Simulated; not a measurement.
**CH7ClOSiSn: single points with varied inputs**

How do the results and run time of CH7ClOSiSn respond when the settings are drawn wide?

Method: the settings change from run to run; program: unnamed code, Gaussian basis.

## (1) The molecule

The structure was relaxed beforehand with PBE0-D4 in a triple-zeta def2 set. Sn takes a core potential in def2 sets; no spin-orbit term is included.

SMILES `[CH3][SnH]([Cl])[O][SiH3]`, 12 atoms, charge 0, spin multiplicity 1.

Atoms are counted from 1 here; the program's logs count them from 0.

Bond lengths: C1–Sn2 2.114 Å, C1–H6 1.089 Å, C1–H7 1.090 Å, C1–H8 1.089 Å, Sn2–Cl3 2.332 Å, Sn2–O4 1.951 Å, Sn2–H9 1.701 Å, O4–Si5 1.634 Å, Si5–H10 1.488 Å, Si5–H11 1.487 Å, Si5–H12 1.491 Å. Angles: Sn2–C1–H6 110.0°, Sn2–C1–H7 109.4°, Sn2–C1–H8 108.1°, H6–C1–H7 109.9°, H6–C1–H8 109.7°, H7–C1–H8 109.7°, C1–Sn2–Cl3 108.9°, C1–Sn2–O4 106.1°, C1–Sn2–H9 121.0°, Cl3–Sn2–O4 105.1°, Cl3–Sn2–H9 107.1°, O4–Sn2–H9 107.5°, Sn2–O4–Si5 136.2°, O4–Si5–H10 111.4°, O4–Si5–H11 108.2°, O4–Si5–H12 111.3°, H10–Si5–H11 108.9°, H10–Si5–H12 108.2° and more.

Coordinates:

```xyz
12

C    -2.0473    1.2461   -0.3299
Sn   -0.0786    0.6590   -0.8264
Cl    1.4219    2.1905    0.0919
O     0.2477   -1.0093    0.1304
Si    1.5251   -1.7201    0.8608
H    -2.2829    2.1985   -0.8033
H    -2.7488    0.4824   -0.6652
H    -2.1070    1.3492    0.7528
H     0.3816    0.4194   -2.4466
H     1.7895   -1.1187    2.1958
H     1.2151   -3.1633    1.0360
H     2.7606   -1.5889    0.0374
```

## (2) B3LYP5/def2-TZVPP

Set apart from the defaults: atoms shaken by 0.15 Å.

Input file in.yaml:

```yaml
crystal:
  periodic: [false, false, false]
  atoms:
    - {symbol: C, position_ang: [-1.634151, 1.142943, -0.394332]}
    - {symbol: Sn, position_ang: [-0.008868, 0.460312, -0.741723]}
    - {symbol: Cl, position_ang: [1.506156, 2.293159, 0.240416]}
    - {symbol: O, position_ang: [0.224305, -1.141952, 0.072194]}
    - {symbol: Si, position_ang: [1.579606, -1.637791, 0.846751]}
    - {symbol: H, position_ang: [-2.463985, 2.273341, -0.761438]}
    - {symbol: H, position_ang: [-2.710574, 0.475717, -0.488873]}
    - {symbol: H, position_ang: [-2.303573, 1.459233, 0.839295]}
    - {symbol: H, position_ang: [0.503392, 0.129194, -2.457148]}
    - {symbol: H, position_ang: [1.886106, -0.977655, 2.226800]}
    - {symbol: H, position_ang: [0.850342, -3.460122, 1.029611]}
    - {symbol: H, position_ang: [2.834075, -1.648073, -0.032129]}
basis:
  gaussian: {orbitals: def2-TZVPP}
hamiltonian: {xc: {name: B3LYP5}}
output: {forces: true}
```

Run with:

```sh
dft run in.yaml --threads 2 --pin off --events-out ev --progress --plain --max-ram 32768MiB --backend cuda --devices 0, --max-vram 18GiB
```

Standard output (excerpt; [...] marks lines left out):

```text
Functional definition: B3LYP5
  name "B3LYP5"
  cite "Stephens, Devlin, Chabalowski & Frisch, J. Phys. Chem. 98, 11623 (1994) doi:10.1021/j100096a001"
  cite "Becke, Phys. Rev. A 38, 3098 (1988) doi:10.1103/PhysRevA.38.3098"
  cite "Lee, Yang & Parr, Phys. Rev. B 37, 785 (1988) doi:10.1103/PhysRevB.37.785"
  cite "Vosko, Wilk & Nusair, Can. J. Phys. 58, 1200 (1980) doi:10.1139/p80-159"
[...]
1780 factors; their error is unknown
[...]
mean field -29423.40080492 eV, -1081.2900356834 hartree, gradient 1.8e-5 eV, S^2 0.000000; 0 other end points of the search recorded, 0 dependent functions left out
[...]
reference -29423.40115433 eV, -1081.2900485239 hartree; 37, 37 occupied and 257, 257 virtual orbitals, 1780 factors
Total energy: -29423.40115433 eV, -1081.2900485239 hartree
Atom 0 at    -1.634151     1.142943    -0.394332 Å, force   -18.243278     6.288659     4.653280 eV/Å
Atom 1 at    -0.008868     0.460312    -0.741723 Å, force     7.894515     2.235457    -4.847808 eV/Å
Atom 2 at     1.506156     2.293159     0.240416 Å, force    -0.701997    -1.317140    -0.595490 eV/Å
Atom 3 at     0.224305    -1.141952     0.072194 Å, force     1.141099    -2.963307     2.280531 eV/Å
Atom 4 at     1.579606    -1.637791     0.846751 Å, force    -0.486826    -3.744976     1.116288 eV/Å
Atom 5 at    -2.463985     2.273341    -0.761438 Å, force     3.509314    -3.022589     0.215937 eV/Å
Atom 6 at    -2.710574     0.475717    -0.488873 Å, force     3.427595     0.784662    -0.530023 eV/Å
Atom 7 at    -2.303573     1.459233     0.839295 Å, force     3.208042    -1.042865    -2.769323 eV/Å
Atom 8 at     0.503392     0.129194    -2.457148 Å, force    -0.285249     0.409237     1.171611 eV/Å
Atom 9 at     1.886106    -0.977655     2.226800 Å, force    -0.354417    -0.466860    -1.181398 eV/Å
Atom 10 at     0.850342    -3.460122     1.029611 Å, force     1.634774     2.722289     0.018901 eV/Å
Atom 11 at     2.834075    -1.648073    -0.032129 Å, force    -0.743572     0.117432     0.467494 eV/Å
Dipole moment:    -0.653519    -0.008435    -0.235723 e Å
```

Run time: 13 s. Hardware: 1 × H100 (card shared with other runs) with 2 threads of AMD EPYC 7R13, shared host; peak host memory 0.91 GiB.

Largest force 19.850 eV/Å, dipole 3.34 D.

## (3) rPW86-PBE/STO-3G

Set apart from the defaults: charge -1, multiplicity 2, atoms shaken by 0.15 Å.

Input file in.yaml:

```yaml
crystal:
  periodic: [false, false, false]
  atoms:
    - {symbol: C, position_ang: [-2.046299, 1.504972, -0.314371]}
    - {symbol: Sn, position_ang: [0.000569, 0.694303, -1.167130]}
    - {symbol: Cl, position_ang: [1.318194, 1.854179, 0.026514]}
    - {symbol: O, position_ang: [0.023506, -1.229572, 0.333506]}
    - {symbol: Si, position_ang: [1.408159, -1.883582, 0.823546]}
    - {symbol: H, position_ang: [-2.082665, 2.216206, -0.896788]}
    - {symbol: H, position_ang: [-2.743058, 0.652148, -0.870988]}
    - {symbol: H, position_ang: [-1.860562, 1.313436, 0.734020]}
    - {symbol: H, position_ang: [0.393056, 0.677016, -2.370382]}
    - {symbol: H, position_ang: [1.833533, -1.167580, 2.066415]}
    - {symbol: H, position_ang: [1.316235, -3.139102, 1.223240]}
    - {symbol: H, position_ang: [2.384635, -1.830793, -0.030062]}
basis:
  gaussian: {orbitals: STO-3G}
total_charge: -1
magnetization: {spin_polarized: true, initial_magnetization: 1}
hamiltonian: {xc: {name: rPW86-PBE}}
output: {forces: true}
```

Run with:

```sh
dft run in.yaml --threads 2 --pin off --events-out ev --progress --plain --max-ram 32768MiB --backend cpu
```

Standard output (excerpt; [...] marks lines left out):

```text
Functional definition: rPW86-PBE
  name "rPW86-PBE"
  cite "Murray, Lee & Langreth, J. Chem. Theory Comput. 5, 2754 (2009) doi:10.1021/ct900365q"
  cite "Perdew, Burke & Ernzerhof, Phys. Rev. Lett. 77, 3865 (1996) doi:10.1103/PhysRevLett.77.3865"
  parent pbe
[...]
798 factors; integrals over basis functions are off by at most 3.6e-5 eV
[...]
mean field -185700.11884739 eV, -6824.3534955803 hartree, gradient 2.7e-5 eV, S^2 0.752190; 1 other end points of the search recorded, 0 dependent functions left out
[...]
reference -185700.11893770 eV, -6824.3534988989 hartree; 52, 51 occupied and 10, 11 virtual orbitals, 798 factors
Total energy: -185700.11893770 eV, -6824.3534988989 hartree
Atom 0 at    -2.046299     1.504972    -0.314371 Å, force     0.970323   -13.722608     1.390815 eV/Å
Atom 1 at     0.000569     0.694303    -1.167130 Å, force    -7.458712    -4.635113     6.667940 eV/Å
Atom 2 at     1.318194     1.854179     0.026514 Å, force     4.055427     3.578433     3.519139 eV/Å
Atom 3 at     0.023506    -1.229572     0.333506 Å, force    -3.204507     0.800876    -0.625848 eV/Å
Atom 4 at     1.408159    -1.883582     0.823546 Å, force    -2.071306     4.155379     3.027943 eV/Å
Atom 5 at    -2.082665     2.216206    -0.896788 Å, force    -1.094635    10.306156    -5.279898 eV/Å
Atom 6 at    -2.743058     0.652148    -0.870988 Å, force     1.570715     2.380219     2.388669 eV/Å
Atom 7 at    -1.860562     1.313436     0.734020 Å, force    -0.623152     1.070889     0.427140 eV/Å
Atom 8 at     0.393056     0.677016    -2.370382 Å, force     2.617553     1.075459    -9.579202 eV/Å
Atom 9 at     1.833533    -1.167580     2.066415 Å, force     0.720975    -0.373059     0.019329 eV/Å
Atom 10 at     1.316235    -3.139102     1.223240 Å, force    -0.154197    -4.607907     1.362175 eV/Å
Atom 11 at     2.384635    -1.830793    -0.030062 Å, force     4.671515    -0.028725    -3.318201 eV/Å
Dipole moment:    -0.245494     0.416667    -0.756050 e Å
```

Wall time 8.5 s (2 threads of AMD EPYC 7R13, shared host).

Largest force 13.827 eV/Å, ⟨S²⟩ 0.752.

## (4) PBE-QIDH/def2-TZVPD

Set apart from the defaults: unrestricted orbitals, density fitting with def2-universal-jkfit, finite nuclei, relativity set to none.

Input file in.yaml:

```yaml
crystal:
  periodic: [false, false, false]
  atoms:
    - {symbol: C, position_ang: [-2.047317, 1.246055, -0.329900]}
    - {symbol: Sn, position_ang: [-0.078602, 0.659019, -0.826381]}
    - {symbol: Cl, position_ang: [1.421924, 2.190478, 0.091917]}
    - {symbol: O, position_ang: [0.247652, -1.009339, 0.130435]}
    - {symbol: Si, position_ang: [1.525114, -1.720081, 0.860815]}
    - {symbol: H, position_ang: [-2.282905, 2.198472, -0.803286]}
    - {symbol: H, position_ang: [-2.748823, 0.482372, -0.665173]}
    - {symbol: H, position_ang: [-2.106975, 1.349242, 0.752844]}
    - {symbol: H, position_ang: [0.381640, 0.419385, -2.446561]}
    - {symbol: H, position_ang: [1.789544, -1.118679, 2.195825]}
    - {symbol: H, position_ang: [1.215110, -3.163341, 1.036040]}
    - {symbol: H, position_ang: [2.760637, -1.588884, 0.037423]}
basis:
  gaussian: {orbitals: def2-TZVPD, fitting: {mean_field: def2-universal-jkfit}, nuclear_model: gaussian}
magnetization: {spin_polarized: true, initial_magnetization: 0}
hamiltonian: {xc: {name: PBE-QIDH}, pseudopotentials: {relativity: none}}
output: {forces: true}
```

Run with:

```sh
dft run in.yaml --threads 2 --pin off --events-out ev --progress --plain --max-ram 32768MiB --backend cuda --devices 0, --max-vram 18GiB
```

Standard output (excerpt; [...] marks lines left out):

```text
Functional definition: PBE-QIDH
  name "PBE-QIDH"
  cite "Brémond, Sancho-García, Pérez-Jiménez & Adamo, J. Chem. Phys. 141, 031101 (2014) doi:10.1063/1.4890314"
  cite "Perdew, Burke & Ernzerhof, Phys. Rev. Lett. 77, 3865 (1996) doi:10.1103/PhysRevLett.77.3865"
[...]
752 factors; integrals over basis functions are off by at most 8.7e-1 eV
[...]
mean field -29402.88577174 eV, -1080.5361221197 hartree, gradient 7.1e-6 eV, S^2 0.000000; 0 other end points of the search recorded, 0 dependent functions left out
16 core orbitals not correlated: weight in the atoms' cores, before any rotation towards them, 1.000 or more for the frozen orbitals, at most 0.000 for the correlated occupied ones
reference -29402.88579357 eV, -1080.5361229220 hartree; 21, 21 occupied and 248, 248 virtual orbitals, 752 factors
second order -31.81498555 eV of doubles, -0.00000000 eV of singles
[...]
Atom 2 at     1.421924     2.190478     0.091917 Å, force    -0.161192    -0.162296    -0.096798 eV/Å
Atom 3 at     0.247652    -1.009339     0.130435 Å, force     0.078109     0.198431    -0.075244 eV/Å
Atom 4 at     1.525114    -1.720081     0.860815 Å, force     0.006591    -0.031599     0.017076 eV/Å
Atom 5 at    -2.282905     2.198472    -0.803286 Å, force     0.022351    -0.109648     0.055367 eV/Å
Atom 6 at    -2.748823     0.482372    -0.665173 Å, force     0.082182     0.090292     0.037752 eV/Å
Atom 7 at    -2.106975     1.349242     0.752844 Å, force     0.007240    -0.011380    -0.126985 eV/Å
Atom 8 at     0.381640     0.419385    -2.446561 Å, force    -0.054522     0.035604     0.192677 eV/Å
Atom 9 at     1.789544    -1.118679     2.195825 Å, force    -0.031120    -0.055386    -0.134848 eV/Å
Atom 10 at     1.215110    -3.163341     1.036040 Å, force     0.031595     0.147427    -0.018983 eV/Å
Atom 11 at     2.760637    -1.588884     0.037423 Å, force    -0.125300    -0.006541     0.073569 eV/Å
Dipole moment:    -0.563713     0.070044    -0.343615 e Å
```

Run time: 14 s. Hardware: 1 × H100 (card shared with other runs) with 2 threads of AMD EPYC 7R13, shared host; peak host memory 1.3 GiB.

Largest force 0.248 eV/Å, dipole 3.19 D, ⟨S²⟩ 0.000.

## (5) SPW92/ANO-RCC-VTZP

Options: charge +1, multiplicity 2, restricted open-shell orbitals, the search for lower states set to full.

in.yaml, as its differences from that of step 4:

```diff
@@ -16,5 +16,6 @@
 basis:
-  gaussian: {orbitals: def2-TZVPD, fitting: {mean_field: def2-universal-jkfit}, nuclear_model: gaussian}
-magnetization: {spin_polarized: true, initial_magnetization: 0}
-hamiltonian: {xc: {name: PBE-QIDH}, pseudopotentials: {relativity: none}}
-output: {forces: true}
+  gaussian: {orbitals: ANO-RCC-VTZP}
+total_charge: 1
+magnetization: {spin_polarized: false, initial_magnetization: 1}
+hamiltonian: {xc: {name: SPW92}}
+scf: {lower_state_search: full}
```

Same command.

Standard output (excerpt; [...] marks lines left out):

```text
Functional definition: SPW92
  name "SPW92"
  cite "Dirac, Proc. Camb. Phil. Soc. 26, 376 (1930) doi:10.1017/S0305004100016108"
  cite "Slater, Phys. Rev. 81, 385 (1951) doi:10.1103/PhysRev.81.385"
  cite "Perdew & Wang, Phys. Rev. B 45, 13244 (1992) doi:10.1103/PhysRevB.45.13244"
[...]
2152 factors; their error is unknown
[...]
mean field -191459.49645934 eV, -7036.0067189729 hartree, gradient 4.5e-6 eV, S^2 0.750000; 15 other end points of the search recorded, 0 dependent functions left out
reference -191459.49654410 eV, -7036.0067220879 hartree; 51, 50 occupied and 243, 244 virtual orbitals, 2152 factors
Total energy: -191459.49654410 eV, -7036.0067220879 hartree
Relativity: scalar
```

It took 28 s on 1 × H100 (card shared with other runs) with 2 threads of AMD EPYC 7R13, shared host; peak host memory 1 GiB.

[end of part 1 of 2]
